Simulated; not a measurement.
**AsH₄ (doublet): one geometry, many settings**

What do other methods and options give for AsH₄ (doublet) at this geometry, and how long do they take?

The runs use an electronic-structure code, Gaussian basis; the settings change from run to run.

12 further runs of the same task are left out: 4 that didn't finish, 8 set aside as unsound or not needed.

## 1. The system

The geometry is a PBE0/def2-TZVPD stationary point (not a proven minimum) of the parent state, kept for this charge and spin. No spin-orbit coupling is included. The filled d shell of As may be among the frozen orbitals whatever the setting's name suggests; the logs give the count.

5 atoms, charge 0, spin multiplicity 2.

Atoms are counted from 1 here; the program's logs count them from 0.

Bond lengths: As1–H3 1.520 Å, As1–H4 1.520 Å. Angles: H3–As1–H4 97.1°.

Coordinates:

```xyz
5
charge 0, multiplicity 2
As    0.03197    0.00000    0.00000
H    -0.21435    0.00000    1.82997
H    -0.97379   -1.13944    0.00000
H    -0.97379    1.13944    0.00000
H    -0.21435    0.00000   -1.82997
```

## 2. MP2 on ROHF/def2-SVP

File in.yaml:

```yaml
crystal:
  periodic: [false, false, false]
  atoms:
    - {symbol: As, position_ang: [0.031969, 0.000000, 0.000000]}
    - {symbol: H, position_ang: [-0.214355, 0.000000, 1.829972]}
    - {symbol: H, position_ang: [-0.973788, -1.139440, 0.000000]}
    - {symbol: H, position_ang: [-0.973791, 1.139438, 0.000000]}
    - {symbol: H, position_ang: [-0.214355, 0.000000, -1.829972]}
basis:
  gaussian: {orbitals: def2-SVP}
magnetization: {spin_polarized: false, initial_magnetization: 1}
correlation: {method: mp2, electrons: all}
```

On the command line:

```console
dft run in.yaml --threads 1 --pin off --events-out ev --progress --plain --max-ram 2393MiB
```

The program printed:

```text
Functional definition: HF
  name "HF"
  cite "Fock, Z. Phys. 61, 126 (1930) doi:10.1007/BF01340294"
  parent pbe
  exchange = exact_x
  correlation = 0
522 factors; integrals over basis functions are off by at most 1.2e-3 eV
mean field evaluation 1: about -60847.0725 eV, gradient 8.2e0 eV
mean field evaluation 2: about -60847.0746 eV, gradient 8.2e0 eV
mean field evaluation 4: about -60847.4603 eV, gradient 1.3e0 eV
mean field evaluation 8: about -60847.4642 eV, gradient 7.5e-5 eV
mean field evaluation 16: about -60847.4693 eV, gradient 2.2e-2 eV
mean field evaluation 32: about -60847.4277 eV, gradient 6.9e-1 eV
mean field -60847.46934594 eV, -2236.1032545674 hartree, gradient 3.3e-6 eV, S^2 0.750000; 4 other end points of the search recorded, 0 dependent functions left out
reference -60847.46934594 eV, -2236.1032545674 hartree; 19, 18 occupied and 33, 34 virtual orbitals, 522 factors
second order -8.36390664 eV of doubles, -0.18467882 eV of singles
Total energy: -60856.01793140 eV, -2236.4174092885 hartree
```

It took 1.3 s on 1 thread of Arm Neoverse V1, shared host.

## 3. CCSDT on UHF/def2-mTZVP

Changes to in.yaml since step 2:

```diff
@@ -9,4 +9,6 @@
 basis:
-  gaussian: {orbitals: def2-SVP}
-magnetization: {spin_polarized: false, initial_magnetization: 1}
-correlation: {method: mp2, electrons: all}
+  gaussian: {orbitals: def2-mTZVP}
+magnetization: {spin_polarized: true, initial_magnetization: 1}
+correlation: {method: ccsdt, electrons: outside_noble_gas}
+accuracy: high
+scf: {lower_state_search: full}
```

Launched as before.

The program printed (excerpt; [...] marks lines left out):

```text
Functional definition: HF
  name "HF"
  cite "Fock, Z. Phys. 61, 126 (1930) doi:10.1007/BF01340294"
  parent pbe
[...]
866 factors; integrals over basis functions are off by at most 4.8e-9 eV
[...]
mean field -60855.32395672 eV, -2236.3919061895 hartree, gradient 1.7e-8 eV, S^2 0.872916; 3 other end points of the search recorded, 0 dependent functions left out
14 core orbitals not correlated: weight in the atoms' cores, before any rotation towards them, 1.000 or more for the frozen orbitals, at most 0.000 for the correlated occupied ones
reference -60855.32395672 eV, -2236.3919061895 hartree; 5, 4 occupied and 29, 30 virtual orbitals, 866 factors
second order -2.99332283 eV of doubles, -0.00000000 eV of singles
cycle   1  -3.52162844 eV  change   -5.3e-1 eV  update   7.8e-2
[...]
cycle  24  -4.04505203 eV  change  -3.4e-10 eV  update  7.5e-10
Total energy: -60859.36900876 eV, -2236.5405591099 hartree
```

Run time: 9.5 s. Hardware: 1 thread of Arm Neoverse V1, shared host.

From the report: ⟨S²⟩ of the determinant 0.873 (pure doublet: 0.75); correlation -4.0451 eV; T1 0.027; largest double amplitude 0.12.

## 4. CASSCF(5,3)/6-31G

Changes to in.yaml since step 3:

```diff
@@ -9,6 +9,4 @@
 basis:
-  gaussian: {orbitals: def2-mTZVP}
-magnetization: {spin_polarized: true, initial_magnetization: 1}
-correlation: {method: ccsdt, electrons: outside_noble_gas}
-accuracy: high
-scf: {lower_state_search: full}
+  gaussian: {orbitals: 6-31G}
+magnetization: {spin_polarized: false, initial_magnetization: 1}
+correlation: {active_space: {window: {electrons: 5, orbitals: 3}, states: [{multiplicity: 2, weights: [0.5, 1, 0.5]}], root: 1}}
```

Launched as before.

The program printed:

```text
Functional definition: HF
  name "HF"
  cite "Fock, Z. Phys. 61, 126 (1930) doi:10.1007/BF01340294"
  parent pbe
  exchange = exact_x
  correlation = 0
660 factors; integrals over basis functions are off by at most 7.7e-8 eV
mean field evaluation 1: about -60844.5408 eV, gradient 7.5e0 eV
mean field evaluation 2: about -60844.5420 eV, gradient 7.5e0 eV
mean field evaluation 4: about -60844.8294 eV, gradient 8.2e-1 eV
mean field evaluation 8: about -60844.8302 eV, gradient 7.6e-6 eV
mean field evaluation 16: about -60844.8327 eV, gradient 3.8e-1 eV
mean field evaluation 32: about -60844.8302 eV, gradient 1.3e-6 eV
mean field -60844.84355889 eV, -2236.0067586731 hartree, gradient 2.6e-6 eV, S^2 0.750000; 4 other end points of the search recorded, 0 dependent functions left out
reference -60844.84355889 eV, -2236.0067586731 hartree; 19, 18 occupied and 18, 19 virtual orbitals, 660 factors
state -60844.71130575 eV, -2236.0018984596 hartree
state -60840.61029320 eV, -2235.8511890282 hartree
state -60839.22298840 eV, -2235.8002065172 hartree
Total energy: -60840.61029320 eV, -2235.8511890282 hartree
```

Wall time 1.1 s (1 thread of Arm Neoverse V1, shared host).

From the report: 3 determinants; active occupations (of the averaged states) 1.75, 1.75, 1.50.

## 5. MP2 on UHF/def2-SVP

Changes to in.yaml since step 4:

```diff
@@ -9,4 +9,4 @@
 basis:
-  gaussian: {orbitals: 6-31G}
-magnetization: {spin_polarized: false, initial_magnetization: 1}
-correlation: {active_space: {window: {electrons: 5, orbitals: 3}, states: [{multiplicity: 2, weights: [0.5, 1, 0.5]}], root: 1}}
+  gaussian: {orbitals: def2-SVP}
+magnetization: {spin_polarized: true, initial_magnetization: 1}
+correlation: {method: mp2, electrons: all}
```

Launched as before.

The program printed:

```text
Functional definition: HF
  name "HF"
  cite "Fock, Z. Phys. 61, 126 (1930) doi:10.1007/BF01340294"
  parent pbe
  exchange = exact_x
  correlation = 0
522 factors; integrals over basis functions are off by at most 1.2e-3 eV
mean field evaluation 1: about -60847.0764 eV, gradient 7.3e0 eV
mean field evaluation 2: about -60847.0785 eV, gradient 7.3e0 eV
mean field evaluation 4: about -60847.9357 eV, gradient 1.8e0 eV
mean field evaluation 8: about -60848.0006 eV, gradient 9.9e-4 eV
mean field -60848.00057077 eV, -2236.1227767195 hartree, gradient 2.1e-6 eV, S^2 0.868858; 0 other end points of the search recorded, 0 dependent functions left out
reference -60848.00057077 eV, -2236.1227767195 hartree; 19, 18 occupied and 33, 34 virtual orbitals, 522 factors
second order -8.01803012 eV of doubles, -0.00000000 eV of singles
Total energy: -60856.01860088 eV, -2236.4174338915 hartree
```

Run time: 0.57 s. Hardware: 1 thread of Arm Neoverse V1, shared host.

From the report: ⟨S²⟩ of the determinant 0.869 (pure doublet: 0.75).

## 6. CCSDT(Q)/def2-mTZVP

Changes to in.yaml since step 5:

```diff
@@ -9,4 +9,5 @@
 basis:
-  gaussian: {orbitals: def2-SVP}
+  gaussian: {orbitals: def2-mTZVP}
 magnetization: {spin_polarized: true, initial_magnetization: 1}
-correlation: {method: mp2, electrons: all}
+hamiltonian: {xc: {name: B3LYP}}
+correlation: {method: ccsdt_q, electrons: outside_noble_gas}
```

The command is unchanged.

The program printed (excerpt; [...] marks lines left out):

```text
Functional definition: B3LYP
  name "B3LYP"
  cite "Stephens, Devlin, Chabalowski & Frisch, J. Phys. Chem. 98, 11623 (1994) doi:10.1021/j100096a001"
  cite "Becke, Phys. Rev. A 38, 3098 (1988) doi:10.1103/PhysRevA.38.3098"
  cite "Lee, Yang & Parr, Phys. Rev. B 37, 785 (1988) doi:10.1103/PhysRevB.37.785"
  cite "Vosko, Wilk & Nusair, Can. J. Phys. 58, 1200 (1980) doi:10.1139/p80-159"
[...]
790 factors; integrals over basis functions are off by at most 2.1e-7 eV
[...]
mean field -60904.53556634 eV, -2238.2003994861 hartree, gradient 8.1e-7 eV, S^2 0.773364; 0 other end points of the search recorded, 0 dependent functions left out
14 core orbitals not correlated: weight in the atoms' cores, before any rotation towards them, 1.000 or more for the frozen orbitals, at most 0.000 for the correlated occupied ones
reference -60854.70608087 eV, -2236.3691996706 hartree; 5, 4 occupied and 29, 30 virtual orbitals, 790 factors
second order -3.36102939 eV of doubles, -0.27491648 eV of singles
cycle   1  -4.05428646 eV  change   -4.2e-1 eV  update   7.2e-2
[...]
cycle  15  -4.46335322 eV  change   -1.1e-7 eV  update   3.2e-7
perturbative correction -0.00429787 eV, -0.0001579437 hartree
Total energy: -60859.17373195 eV, -2236.5333828196 hartree
```

Run time: 11 s. Hardware: 1 thread of Arm Neoverse V1, shared host.

From the report: ⟨S²⟩ of the determinant 0.773 (pure doublet: 0.75); correlation -4.4677 eV; T1 0.013; largest double amplitude 0.12. The orbitals are Kohn-Sham ones, so correlation energy and T1 don't compare with those on Hartree-Fock orbitals.

## 7. CCSD(T) on ROHF/cc-pVDZ

Changes to in.yaml since step 6:

```diff
@@ -9,5 +9,6 @@
 basis:
-  gaussian: {orbitals: def2-mTZVP}
-magnetization: {spin_polarized: true, initial_magnetization: 1}
-hamiltonian: {xc: {name: B3LYP}}
-correlation: {method: ccsdt_q, electrons: outside_noble_gas}
+  gaussian: {orbitals: cc-pVDZ}
+magnetization: {spin_polarized: false, initial_magnetization: 1}
+hamiltonian: {pseudopotentials: {relativity: none}}
+correlation: {method: ccsd_t, electrons: all}
+output: {forces: true}
```

The command is unchanged.

The program printed (excerpt; [...] marks lines left out):

```text
Functional definition: HF
  name "HF"
  cite "Fock, Z. Phys. 61, 126 (1930) doi:10.1007/BF01340294"
  parent pbe
[...]
501 factors; integrals over basis functions are off by at most 1.5e-3 eV
[...]
mean field -60854.21793235 eV, -2236.3512605433 hartree, gradient 1.5e-6 eV, S^2 0.750000; 5 other end points of the search recorded, 0 dependent functions left out
determinant -60854.21793235 eV, -2236.3512605433 hartree, with singles and doubles -60859.95908789 eV, -2236.5622441182 hartree
determinant -60854.21117046 eV, -2236.3510120486 hartree, with singles and doubles -60859.96200011 eV, -2236.5623511403 hartree
determinant -60854.21793235 eV, -2236.3512605433 hartree, with singles and doubles -60859.95935353 eV, -2236.5622538800 hartree
determinant -60854.21117046 eV, -2236.3510120486 hartree, with singles and doubles -60859.96183449 eV, -2236.5623450536 hartree
reference -60854.21117046 eV, -2236.3510120486 hartree; 19, 18 occupied and 28, 29 virtual orbitals, 501 factors
second order -4.72865559 eV of doubles, -0.21500062 eV of singles
cycle   1  -5.75066328 eV  change    7.5e-7 eV  update   1.3e-6
perturbative correction -0.17084639 eV, -0.0062784889 hartree
[...]
Total energy: -60860.13268012 eV, -2236.5686235149 hartree
Atom 0 at     0.031969     0.000000     0.000000 Å, force    -0.753062    -0.000001    -0.000002 eV/Å
Atom 1 at    -0.214355     0.000000     1.829972 Å, force     0.522394     0.000001    -1.077337 eV/Å
Atom 2 at    -0.973788    -1.139440     0.000000 Å, force    -0.145863     0.107471     0.000000 eV/Å
Atom 3 at    -0.973791     1.139438     0.000000 Å, force    -0.145863    -0.107472     0.000000 eV/Å
Atom 4 at    -0.214355     0.000000    -1.829972 Å, force     0.522394     0.000001     1.077339 eV/Å
Dipole moment:    -0.043307    -0.000000     0.000000 e Å
```

Run time: 41 s. Hardware: 1 thread of Arm Neoverse V1, shared host; peak memory 0.3 GiB.

From the report: correlation -5.9215 eV; T1 0.016; largest double amplitude 0.12.

## 8. The runs in one table

| level | correlated | functions | energy (eV) | time |
| --- | --- | --- | --- | --- |
| MP2 on ROHF/def2-SVP | all | 52 | -60856.0179 | 1.3 s |
| CCSDT on UHF/def2-mTZVP | outside noble gas | 48 | -60859.3690 | 9.5 s |
| CASSCF(5,3)/6-31G (excited root 1 of an average) |  | 37 | -60840.6103 | 1.1 s |
| MP2 on UHF/def2-SVP | all | 52 | -60856.0186 | 0.57 s |
| CCSDT(Q)/def2-mTZVP (on B3LYP orbitals) | outside noble gas | 48 | -60859.1737 | 11 s |
| CCSD(T) on ROHF/cc-pVDZ | all | 47 | -60860.1327 | 41 s |

## 9. Outcome

```
quantity                          value
    runs                              6
quickest    MP2 on UHF/def2-SVP, 0.57 s
 slowest  CCSD(T) on ROHF/cc-pVDZ, 41 s
```

**Reading.** Total energies in different bases, with other cores or another treatment of relativity can't be set against each other. CCSD(T) on ROHF/cc-pVDZ took 71 times as long as MP2 on UHF/def2-SVP; the jobs differ in more than the method.
